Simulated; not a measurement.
# FH5SiSn: single points with varied inputs

How do the results and run time of FH5SiSn respond when the settings are drawn wide?

The runs use an electronic-structure code, Gaussian basis; the settings change from run to run.

## Step 1: The molecule

The geometry comes from an earlier relaxation with PBE0-D4 in a triple-zeta def2 set; it is a stationary point, not always the lowest conformer. Sn takes a core potential in def2 sets; no spin-orbit term is included.

SMILES `F[SiH2][SnH3]`, 8 atoms, charge 0, spin multiplicity 1.

Atoms are counted from 1 here; the program's logs count them from 0.

Bond lengths: F1–Si2 1.607 Å, Si2–Sn3 2.568 Å, Si2–H4 1.486 Å, Si2–H5 1.486 Å, Sn3–H6 1.706 Å, Sn3–H7 1.706 Å, Sn3–H8 1.708 Å. Angles: F1–Si2–Sn3 109.3°, F1–Si2–H4 107.7°, F1–Si2–H5 107.7°, Sn3–Si2–H4 111.6°, Sn3–Si2–H5 111.6°, H4–Si2–H5 108.9°, Si2–Sn3–H6 110.9°, Si2–Sn3–H7 110.9°, Si2–Sn3–H8 109.5°, H6–Sn3–H7 108.7°, H6–Sn3–H8 108.4°, H7–Sn3–H8 108.4°.

## Step 2: wB97/x2c-TZVPPall

Set apart from the defaults: atoms shaken by 0.03 Å.

in.yaml reads:

```yaml
crystal:
  periodic: [false, false, false]
  atoms:
    - {symbol: F, position_ang: [-2.274146, -0.240261, -0.750115]}
    - {symbol: Si, position_ang: [-0.815689, 0.402486, -0.946176]}
    - {symbol: Sn, position_ang: [0.777439, -0.373798, 0.890554]}
    - {symbol: H, position_ang: [-0.313105, -0.039159, -2.314410]}
    - {symbol: H, position_ang: [-0.933496, 1.860789, -0.963588]}
    - {symbol: H, position_ang: [0.256837, 0.140226, 2.436948]}
    - {symbol: H, position_ang: [0.979730, -2.056565, 0.872440]}
    - {symbol: H, position_ang: [2.373388, 0.290588, 0.693226]}
basis:
  gaussian: {orbitals: x2c-TZVPPall}
hamiltonian: {xc: {name: wB97}}
```

Launch:

```console
> dft run in.yaml --threads 2 --pin off --events-out ev --progress --plain --max-ram 4352MiB
```

What it wrote:

```text
Functional definition: wB97
  name "wB97"
  cite "Chai & Head-Gordon, J. Chem. Phys. 128, 084106 (2008) doi:10.1063/1.2834918"
  cite "Becke, J. Chem. Phys. 107, 8554 (1997) doi:10.1063/1.475007"
  parameter omega = 0.4/bohr
  parameter cx1 = 1.13116
  parameter cx2 = -2.74915
  parameter cx3 = 12.0900
  parameter cx4 = -5.71642
  parameter css1 = -2.55352
  parameter css2 = 11.8926
  parameter css3 = -26.9452
  parameter css4 = 17.0927
  parameter cos1 = 3.99051
  parameter cos2 = -17.0066
  parameter cos3 = 1.07292
  parameter cos4 = 8.88211
  # The coefficients of nought are those of the uniform gas.
  exchange = spin_sum(e_x_unif_sr(omega)*poly(b97_u_x, 1, cx1, cx2, cx3, cx4)) + exact_x_lr(omega)
  correlation = spin_sum(e_c_pw_same_spin*poly(b97_u_same, 1, css1, css2, css3, css4))
      + integral(e_c_pw_opposite_spin*poly(b97_u_opposite, 1, cos1, cos2, cos3, cos4))
1321 factors; their error is unknown
373 factors; integrals over basis functions are off by at most 2.2e-5 eV
mean field evaluation 1: about -178786.1443 eV, gradient 3.2e1 eV
mean field evaluation 2: about -178786.1263 eV, gradient 3.8e1 eV
mean field evaluation 4: about -178787.9232 eV, gradient 1.0e0 eV
mean field evaluation 8: about -178787.9003 eV, gradient 2.3e-1 eV
mean field evaluation 16: about -178787.9003 eV, gradient 2.7e-5 eV
mean field -178787.90033798 eV, -6570.3341506293 hartree, gradient 2.7e-5 eV, S^2 0.000000; 0 other end points of the search recorded, 0 dependent functions left out
reference -178787.90032635 eV, -6570.3341502018 hartree; 39, 39 occupied and 164, 164 virtual orbitals, 1321 factors
Total energy: -178787.90032635 eV, -6570.3341502018 hartree
Relativity: scalar
```

Wall time 8.5 s (2 threads of Arm Neoverse V1, shared host); peak memory 0.4 GiB.

## Step 3: r2SCAN/def2-SVPD

Options: D4 dispersion, relativity set to scalar.

in.yaml reads:

```yaml
crystal:
  periodic: [false, false, false]
  atoms:
    - {symbol: F, position_ang: [-2.233082, -0.243470, -0.726605]}
    - {symbol: Si, position_ang: [-0.780185, 0.402176, -0.959198]}
    - {symbol: Sn, position_ang: [0.804180, -0.385065, 0.901532]}
    - {symbol: H, position_ang: [-0.305298, -0.027815, -2.299822]}
    - {symbol: H, position_ang: [-0.937692, 1.879627, -0.955067]}
    - {symbol: H, position_ang: [0.239349, 0.110853, 2.432707]}
    - {symbol: H, position_ang: [0.951825, -2.084359, 0.896680]}
    - {symbol: H, position_ang: [2.353204, 0.290954, 0.653971]}
basis:
  gaussian: {orbitals: def2-SVPD}
hamiltonian: {xc: {name: r2SCAN}, dispersion: d4, pseudopotentials: {relativity: scalar}}
```

The command is unchanged.

What it wrote:

```text
Functional definition: r2SCAN
  name "r2SCAN"
  cite "Furness, Kaplan, Ning, Perdew & Sun, J. Phys. Chem. Lett. 11, 8208 (2020) doi:10.1021/acs.jpclett.0c02405"
  cite "Furness, Kaplan, Ning, Perdew & Sun, J. Phys. Chem. Lett. 11, 9248 (2020) doi:10.1021/acs.jpclett.0c03077"
  parent r2scan
  parameter k0 = 0.174
  parameter k1 = 0.065
  parameter a1 = 4.9479
  exchange = r2scan_x(k0 = k0, k1 = k1, a1 = a1)
  correlation = r2scan_c
1086 factors; their error is unknown
mean field evaluation 1: about -16519.1783 eV, gradient 3.2e1 eV
mean field evaluation 2: about -16515.0117 eV, gradient 6.2e1 eV
mean field evaluation 4: about -16520.9391 eV, gradient 1.4e0 eV
mean field evaluation 8: about -16520.9256 eV, gradient 9.0e-2 eV
mean field -16520.92563648 eV, -607.1328188552 hartree, gradient 3.3e-5 eV, S^2 0.000000; 0 other end points of the search recorded, 0 dependent functions left out
reference -16520.92565200 eV, -607.1328194253 hartree; 25, 25 occupied and 94, 94 virtual orbitals, 1086 factors
Total energy: -16520.95946488 eV, -607.1340620259 hartree
Relativity: scalar
```

Wall time 3.4 s (2 threads of Arm Neoverse V1, shared host).

## Step 4: rPW86-PBE/def2-TZVP

This run has atoms shaken by 0.08 Å, density fitting with def2-universal-jkfit, D3(BJ) dispersion.

in.yaml reads:

```yaml
crystal:
  periodic: [false, false, false]
  atoms:
    - {symbol: F, position_ang: [-2.119588, -0.249823, -0.664346]}
    - {symbol: Si, position_ang: [-0.927266, 0.534083, -1.021026]}
    - {symbol: Sn, position_ang: [0.934093, -0.426017, 0.880481]}
    - {symbol: H, position_ang: [-0.319742, -0.057889, -2.361871]}
    - {symbol: H, position_ang: [-0.963286, 1.909694, -0.866525]}
    - {symbol: H, position_ang: [0.291872, 0.104384, 2.415458]}
    - {symbol: H, position_ang: [0.913404, -2.123709, 0.874518]}
    - {symbol: H, position_ang: [2.327232, 0.245688, 0.711194]}
basis:
  gaussian: {orbitals: def2-TZVP, fitting: {mean_field: def2-universal-jkfit}}
hamiltonian: {xc: {name: rPW86-PBE}, dispersion: d3bj}
output: {forces: true}
```

Same command.

What it wrote:

```text
Functional definition: rPW86-PBE
  name "rPW86-PBE"
  cite "Murray, Lee & Langreth, J. Chem. Theory Comput. 5, 2754 (2009) doi:10.1021/ct900365q"
  cite "Perdew, Burke & Ernzerhof, Phys. Rev. Lett. 77, 3865 (1996) doi:10.1103/PhysRevLett.77.3865"
  parent pbe
  exchange = rpw86_x
  correlation = pbe_c
513 factors; integrals over basis functions are off by at most 1.6e0 eV
mean field evaluation 1: about -16524.4476 eV, gradient 4.1e1 eV
mean field evaluation 2: about -16519.7342 eV, gradient 7.5e1 eV
mean field evaluation 4: about -16527.3666 eV, gradient 1.5e0 eV
mean field evaluation 8: about -16527.3709 eV, gradient 3.8e-2 eV
mean field -16527.37090768 eV, -607.3696782028 hartree, gradient 3.5e-5 eV, S^2 0.000000; 0 other end points of the search recorded, 0 dependent functions left out
the calculation of the forces begins
reference -16527.37104505 eV, -607.3696832512 hartree; 25, 25 occupied and 123, 123 virtual orbitals, 513 factors
Total energy: -16527.51635046 eV, -607.3750231264 hartree
Atom 0 at    -2.119588    -0.249823    -0.664346 Å, force    -6.254104    -3.241927     1.439808 eV/Å
Atom 1 at    -0.927266     0.534083    -1.021026 Å, force     8.151091    -0.380964    -1.539882 eV/Å
Atom 2 at     0.934093    -0.426017     0.880481 Å, force    -3.700411    -0.141201    -0.215137 eV/Å
Atom 3 at    -0.319742    -0.057889    -2.361871 Å, force    -0.769545     0.906863     0.815277 eV/Å
Atom 4 at    -0.963286     1.909694    -0.866525 Å, force    -0.527453     2.202653    -0.120964 eV/Å
Atom 5 at     0.291872     0.104384     2.415458 Å, force     0.114788    -0.129103    -0.057214 eV/Å
Atom 6 at     0.913404    -2.123709     0.874518 Å, force     0.136569    -0.342431    -0.004713 eV/Å
Atom 7 at     2.327232     0.245688     0.711194 Å, force     2.849066     1.126110    -0.317175 eV/Å
Dipole moment:    -0.036185     0.200983    -0.223807 e Å
```

Run time: 4.5 s. Hardware: 2 threads of Arm Neoverse V1, shared host.

Largest force 8.304 eV/Å, dipole 1.46 D.

## Step 5: B97M-V/def2-SVPD

Set apart from the defaults: charge +1, multiplicity 2, restricted open-shell orbitals, coordinates scaled by 1.25.

in.yaml reads:

```yaml
crystal:
  periodic: [false, false, false]
  atoms:
    - {symbol: F, position_ang: [-2.791352, -0.304337, -0.908256]}
    - {symbol: Si, position_ang: [-0.975231, 0.502720, -1.198997]}
    - {symbol: Sn, position_ang: [1.005225, -0.481331, 1.126915]}
    - {symbol: H, position_ang: [-0.381622, -0.034768, -2.874778]}
    - {symbol: H, position_ang: [-1.172115, 2.349533, -1.193834]}
    - {symbol: H, position_ang: [0.299186, 0.138566, 3.040883]}
    - {symbol: H, position_ang: [1.189781, -2.605449, 1.120850]}
    - {symbol: H, position_ang: [2.941505, 0.363692, 0.817464]}
basis:
  gaussian: {orbitals: def2-SVPD}
total_charge: 1
magnetization: {spin_polarized: false, initial_magnetization: 1}
hamiltonian: {xc: {name: B97M-V}}
```

Same command.

What it wrote:

```text
Functional definition: B97M-V
  name "B97M-V"
  cite "Mardirossian & Head-Gordon, J. Chem. Phys. 142, 074111 (2015) doi:10.1063/1.4907719"
  cite "Becke, J. Chem. Phys. 107, 8554 (1997) doi:10.1063/1.475007"
  cite "Vydrov & Van Voorhis, J. Chem. Phys. 133, 244103 (2010) doi:10.1063/1.3521275"
  # Of w^i u^j: cxij and so on, Table III.
  parameter cx00 = 1.000
  parameter cx01 = 1.308
  parameter cx02 = 1.901
  parameter cx10 = 0.416
  parameter cx11 = 3.070
  parameter css00 = 1.000
  parameter css02 = -1.855
  parameter css10 = -5.668
  parameter css32 = -20.497
  parameter css42 = -20.364
  parameter cos00 = 1.000
  parameter cos01 = 1.573
  parameter cos03 = -6.298
  parameter cos10 = 2.535
  parameter cos32 = -6.427
  parameter b = 6.0
  parameter c = 0.01
  gx(w, u) = cx00 + cx01*u + cx02*u^2 + (cx10 + cx11*u)*w
  gss(w, u) = css00 + css02*u^2 + css10*w + (css32*w^3 + css42*w^4)*u^2
  gos(w, u) = cos00 + cos01*u + cos03*u^3 + cos10*w + cos32*w^3*u^2
  exchange = spin_sum(e_x_unif_s*gx(b97_w, b97_u_x))
  correlation = spin_sum(e_c_pw_mod_same_spin*gss(b97_w, b97_u_same))
      + integral(e_c_pw_mod_opposite_spin*gos(b97_w_opposite, b97_u_opposite)) + vv10(b, c)
1086 factors; their error is unknown
mean field evaluation 1: about -16474.5989 eV, gradient 7.5e1 eV
mean field evaluation 2: about -16185.6141 eV, gradient 1.9e2 eV
mean field evaluation 4: about -16460.3551 eV, gradient 5.7e1 eV
mean field evaluation 8: about -16485.6481 eV, gradient 2.7e0 eV
mean field evaluation 16: about -16435.6056 eV, gradient 5.2e1 eV
mean field evaluation 32: about -16485.1085 eV, gradient 2.2e0 eV
mean field evaluation 64: about -16452.7627 eV, gradient 3.1e1 eV
mean field -16485.77429687 eV, -605.8410309507 hartree, gradient 1.2e-5 eV, S^2 0.750000; 6 other end points of the search recorded, 0 dependent functions left out
reference -16485.77437574 eV, -605.8410338492 hartree; 25, 24 occupied and 94, 95 virtual orbitals, 1086 factors
Total energy: -16485.77437574 eV, -605.8410338492 hartree
```

Run time: 27 s. Hardware: 2 threads of Arm Neoverse V1, shared host; peak memory 0.38 GiB.

## Step 6: PBE0/def2-TZVPP

Set apart from the defaults: charge +1, multiplicity 2, the search for lower states set to full.

in.yaml reads:

```yaml
crystal:
  periodic: [false, false, false]
  atoms:
    - {symbol: F, position_ang: [-2.233082, -0.243470, -0.726605]}
    - {symbol: Si, position_ang: [-0.780185, 0.402176, -0.959198]}
    - {symbol: Sn, position_ang: [0.804180, -0.385065, 0.901532]}
    - {symbol: H, position_ang: [-0.305298, -0.027815, -2.299822]}
    - {symbol: H, position_ang: [-0.937692, 1.879627, -0.955067]}
    - {symbol: H, position_ang: [0.239349, 0.110853, 2.432707]}
    - {symbol: H, position_ang: [0.951825, -2.084359, 0.896680]}
    - {symbol: H, position_ang: [2.353204, 0.290954, 0.653971]}
basis:
  gaussian: {orbitals: def2-TZVPP}
total_charge: 1
magnetization: {spin_polarized: true, initial_magnetization: 1}
hamiltonian: {xc: {name: PBE0}}
scf: {lower_state_search: full}
```

The command is unchanged.

What it wrote:

```text
Functional definition: PBE0
  name "PBE0"
  cite "Adamo & Barone, J. Chem. Phys. 110, 6158 (1999) doi:10.1063/1.478522"
  cite "Perdew, Burke & Ernzerhof, Phys. Rev. Lett. 77, 3865 (1996) doi:10.1103/PhysRevLett.77.3865"
  parent pbe
  parameter a = 0.25
  parameter kappa = 0.804
  parameter beta = 0.06672455060314922
  exchange = (1 - a)*pbe_x(kappa = kappa, mu = beta*pi^2/3) + a*exact_x
  correlation = pbe_c(beta = beta)
1203 factors; their error is unknown
mean field evaluation 1: about -16487.0513 eV, gradient 4.9e1 eV
mean field evaluation 2: about -16438.3210 eV, gradient 1.2e2 eV
mean field evaluation 4: about -16493.9417 eV, gradient 2.9e0 eV
mean field evaluation 8: about -16493.9833 eV, gradient 1.5e-1 eV
mean field evaluation 16: about -16494.0833 eV, gradient 7.0e-4 eV
mean field evaluation 32: about -16480.6024 eV, gradient 1.7e1 eV
mean field evaluation 64: about -16494.0833 eV, gradient 3.5e-4 eV
mean field evaluation 96: about -16493.9661 eV, gradient 1.5e0 eV
mean field evaluation 128: about -16494.0833 eV, gradient 1.5e-2 eV
mean field evaluation 160: about -16494.0833 eV, gradient 2.7e-5 eV
mean field -16494.08332140 eV, -606.1463819700 hartree, gradient 1.4e-5 eV, S^2 0.753422; 9 other end points of the search recorded, 0 dependent functions left out
reference -16494.08335909 eV, -606.1463833555 hartree; 25, 24 occupied and 168, 169 virtual orbitals, 1203 factors
Total energy: -16494.08335909 eV, -606.1463833555 hartree
```

Wall time 32 s (2 threads of Arm Neoverse V1, shared host); peak memory 0.65 GiB.

⟨S²⟩ 0.753.

## Step 7: BLYP/def2-mTZVPP

Options: the search for lower states set to full.

in.yaml: that of step 6 with these lines changed.

```diff
@@ -12,6 +12,5 @@
 basis:
-  gaussian: {orbitals: def2-TZVPP}
-total_charge: 1
-magnetization: {spin_polarized: true, initial_magnetization: 1}
-hamiltonian: {xc: {name: PBE0}}
+  gaussian: {orbitals: def2-mTZVPP}
+hamiltonian: {xc: {name: BLYP}}
 scf: {lower_state_search: full}
+output: {forces: true}
```

Launched as before.

What it wrote:

```text
Functional definition: BLYP
  name "BLYP"
  cite "Becke, Phys. Rev. A 38, 3098 (1988) doi:10.1103/PhysRevA.38.3098"
  cite "Lee, Yang & Parr, Phys. Rev. B 37, 785 (1988) doi:10.1103/PhysRevB.37.785"
  parameter beta = 0.0042
  parameter a = 0.04918
  parameter b = 0.132
  parameter c = 0.2533
  parameter d = 0.349
  exchange = b88_x(beta = beta)
  correlation = lyp_c(a = a, b = b, c = c, d = d)
1063 factors; their error is unknown
mean field evaluation 1: about -16505.0802 eV, gradient 3.9e1 eV
mean field evaluation 2: about -16497.2695 eV, gradient 8.5e1 eV
mean field evaluation 4: about -16507.5473 eV, gradient 2.1e0 eV
mean field evaluation 8: about -16507.5588 eV, gradient 3.6e-2 eV
mean field evaluation 16: about -16507.5424 eV, gradient 1.1e-5 eV
mean field -16507.54241934 eV, -606.6409946966 hartree, gradient 1.1e-5 eV, S^2 0.000000; 0 other end points of the search recorded, 0 dependent functions left out
the calculation of the forces begins
reference -16507.54282260 eV, -606.6410095161 hartree; 25, 25 occupied and 87, 87 virtual orbitals, 1063 factors
Total energy: -16507.54282260 eV, -606.6410095161 hartree
Atom 0 at    -2.233082    -0.243470    -0.726605 Å, force    -0.966846    -0.419673     0.140932 eV/Å
Atom 1 at    -0.780185     0.402176    -0.959198 Å, force     0.728203     0.461416    -0.312461 eV/Å
Atom 2 at     0.804180    -0.385065     0.901532 Å, force     0.017087    -0.011133     0.024409 eV/Å
Atom 3 at    -0.305298    -0.027815    -2.299822 Å, force     0.017338    -0.007396    -0.078463 eV/Å
Atom 4 at    -0.937692     1.879627    -0.955067 Å, force    -0.010581     0.077726    -0.018258 eV/Å
Atom 5 at     0.239349     0.110853     2.432707 Å, force    -0.061826     0.060861     0.238673 eV/Å
Atom 6 at     0.951825    -2.084359     0.896680 Å, force     0.039218    -0.250023     0.020967 eV/Å
Atom 7 at     2.353204     0.290954     0.653971 Å, force     0.237406     0.088222    -0.015798 eV/Å
Dipole moment:     0.210284     0.104757    -0.049642 e Å
```

It took 1.8 s on 2 threads of Arm Neoverse V1, shared host.

Largest force 1.063 eV/Å, dipole 1.15 D.

## Step 8: PBE-QIDH/x2c-TZVPPall

Set apart from the defaults: unrestricted orbitals, a grid of angular degree 23, the search for lower states set to off.

in.yaml: that of step 7 with these lines changed.

```diff
@@ -12,5 +12,6 @@
 basis:
-  gaussian: {orbitals: def2-mTZVPP}
-hamiltonian: {xc: {name: BLYP}}
-scf: {lower_state_search: full}
+  gaussian: {orbitals: x2c-TZVPPall, final_grid: {core_spheres: 8, valence_spheres: 7, degree: 23}}
+magnetization: {spin_polarized: true, initial_magnetization: 0}
+hamiltonian: {xc: {name: PBE-QIDH}}
+scf: {lower_state_search: off}
 output: {forces: true}
```

Launched as before.

What it wrote:

```text
Functional definition: PBE-QIDH
  name "PBE-QIDH"
  cite "Brémond, Sancho-García, Pérez-Jiménez & Adamo, J. Chem. Phys. 141, 031101 (2014) doi:10.1063/1.4890314"
  cite "Perdew, Burke & Ernzerhof, Phys. Rev. Lett. 77, 3865 (1996) doi:10.1103/PhysRevLett.77.3865"
  parameter a = 3^(-1/3)
  parameter c = 1/3
  exchange = (1 - a)*pbe_x + a*exact_x
  correlation = (1 - c)*pbe_c + c*(mp2_os + mp2_ss)
these checks for a lower state are left out or cut short: starts, cluster_reference, orbital_swaps, neighbouring_geometries, increment
1395 factors; integrals over basis functions are off by at most 1.2e-3 eV
mean field evaluation 1: about -178729.2029 eV, gradient 2.0e1 eV
mean field evaluation 2: about -178729.1984 eV, gradient 2.0e1 eV
mean field evaluation 4: about -178730.5757 eV, gradient 1.1e0 eV
mean field evaluation 8: about -178730.5866 eV, gradient 1.2e-2 eV
mean field evaluation 16: about -178730.5866 eV, gradient 3.7e-6 eV
mean field -178730.58662142 eV, -6568.2279103945 hartree, gradient 3.7e-6 eV, S^2 0.000000; 0 other end points of the search recorded, 0 dependent functions left out
24 core orbitals not correlated: weight in the atoms' cores, before any rotation towards them, 1.000 or more for the frozen orbitals, at most 0.000 for the correlated occupied ones
reference -178730.58663523 eV, -6568.2279109017 hartree; 15, 15 occupied and 164, 164 virtual orbitals, 1395 factors
second order -22.20385899 eV of doubles, -0.00000000 eV of singles
the calculation of the forces begins
Total energy: -178737.98792156 eV, -6568.4999031576 hartree
Relativity: scalar
Atom 0 at    -2.233082    -0.243470    -0.726605 Å, force     0.288178     0.126539    -0.043817 eV/Å
Atom 1 at    -0.780185     0.402176    -0.959198 Å, force    -0.159760    -0.027485    -0.036538 eV/Å
Atom 2 at     0.804180    -0.385065     0.901532 Å, force     0.048004    -0.019661     0.050800 eV/Å
Atom 3 at    -0.305298    -0.027815    -2.299822 Å, force    -0.062316     0.056915     0.182948 eV/Å
Atom 4 at    -0.937692     1.879627    -0.955067 Å, force     0.023263    -0.200253     0.001852 eV/Å
Atom 5 at     0.239349     0.110853     2.432707 Å, force     0.065591    -0.058683    -0.182439 eV/Å
Atom 6 at     0.951825    -2.084359     0.896680 Å, force    -0.018806     0.201612    -0.000393 eV/Å
Atom 7 at     2.353204     0.290954     0.653971 Å, force    -0.184152    -0.078984     0.027588 eV/Å
Dipole moment:     0.209159     0.103038    -0.047667 e Å
Checks for a lower state left out: starts, cluster_reference, orbital_swaps, neighbouring_geometries, increment
```

It took 26 s on 2 threads of Arm Neoverse V1, shared host; peak memory 1.1 GiB.

Largest force 0.318 eV/Å, dipole 1.14 D, ⟨S²⟩ 0.000.

## Step 9: All runs side by side

```
                level  charge  multiplicity  geometry  functions  energy (eV)   time
    wB97/x2c-TZVPPall       0             1    shaken        203  -178787.900  8.5 s
     r2SCAN/def2-SVPD       0             1   relaxed        119   -16520.959  3.4 s
  rPW86-PBE/def2-TZVP       0             1    shaken        148   -16527.516  4.5 s
     B97M-V/def2-SVPD       1             2    scaled        119   -16485.774   27 s
      PBE0/def2-TZVPP       1             2   relaxed        193   -16494.083   32 s
     BLYP/def2-mTZVPP       0             1   relaxed        112   -16507.543  1.8 s
PBE-QIDH/x2c-TZVPPall       0             1   relaxed        203  -178737.988   26 s
```

## Step 10: Summary of results

```
                                         quantity                    value
                                             runs                        7
                                         quickest  BLYP/def2-mTZVPP, 1.8 s
                                          slowest    PBE0/def2-TZVPP, 32 s
spread of total energies, same state and geometry              162230.4 eV
                  dipole, same state and geometry           1.14 to 1.15 D
```

**Reading.** Run time spans a factor of 18, from BLYP/def2-mTZVPP to PBE0/def2-TZVPP. The jobs differ in tasks and options as well as level. Total energies at one charge and spin differ by 162230 eV between levels, so only differences within one level mean anything. Some of these runs are scalar-relativistic and others not, which shifts the totals of all-electron atoms past neon by eV; core potentials, where a basis has them, take the core out of the total altogether. At the PBE0-D4/def2-TZVP geometry and in the same state, runs without warnings or point charges leave forces up to 1.06 eV/Å (BLYP/def2-mTZVPP), against 8.3 eV/Å where the atoms were moved.
